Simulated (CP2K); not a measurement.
# TePdSe under changes of volume

One of the cells (22.392 Å³/atom); the others are scaled copies at fixed shape and fractional positions:

```xyz
3
Lattice="3.9274 0.0000 0.0000 -1.9637 3.4013 0.0000 0.0000 0.0000 5.0289" Properties=species:S:1:pos:R:3 pbc="T T T"
Te    0.0000    0.0000    3.6739
Pd    0.0000    2.2675    0.0448
Se    1.9637    1.1338    1.3102
```

The cell comes from a database or a generator and needn't be the stable form of this composition.

| Quantity | Value |
| --- | --- |
| Program | CP2K 2026.2 |
| Functional | PBEsol |
| Potentials or basis | POTENTIAL_UZH Te GTH-PBE-q6, Pd GTH-PBE-q18, Se GTH-PBE-q6; TZVP-MOLOPT-PBE-GTH basis |
| Density cutoff | 6803 eV |
| k mesh | 8 × 8 × 5 |
| Occupations | fermi-dirac, width 0.05 eV |
| Spin | no spin polarisation |

```tsv
volume (Å³/atom)	energy over the lowest point (meV/atom)	pressure (GPa)	largest force (eV/Å)
21.049	?	?	?
21.497	11.90	4.5	0.746
21.945	2.80	2.1	0.535
22.392	0.00	0.0	0.342
22.840	2.78	-1.9	0.290
23.288	10.53	-3.6	0.243
23.736	22.68	-5.1	0.340
```

Task: What does the run at 21.049 Å³/atom give?

Result: Energy over the lowest point 28.07 meV/atom; pressure 7.1 GPa; largest force 0.977 eV/Å.

Worked out: A Birch-Murnaghan fit of order 3 (a polynomial in V^(-2/3)) to the other rows has its minimum at 22.38 Å³/atom with B0 = V·E''(V) = 100 GPa and B' = 5.0 at fixed shape and positions, which overstates the stiffness. It gives 28.10 meV/atom at 21.049 Å³/atom, against the run's 28.07, and -dE/dV = 7.2 GPa, against 7.1.

Energies are extrapolated to zero smearing.

Caveats: with these potentials and basis sets, volumes of gold and of layered tellurides can stand 1.5 % and more from those of plane-wave programs; the potentials were made for another functional, which shifts forces and pressure; the basis of atomic orbitals isn't converged, which shifts pressures, moduli and gaps.

Run times: 7 timed runs behind this (PBEsol single point; inputs of 3 atoms) took 27 to 35 s of wall time each (median 29 s), on one thread of Arm Neoverse V2. Launch command: `OMP_NUM_THREADS=1 cp2k.psmp -i tepdse_eos.inp -o tepdse_eos.out`. The hosts were shared, so the times are rough.
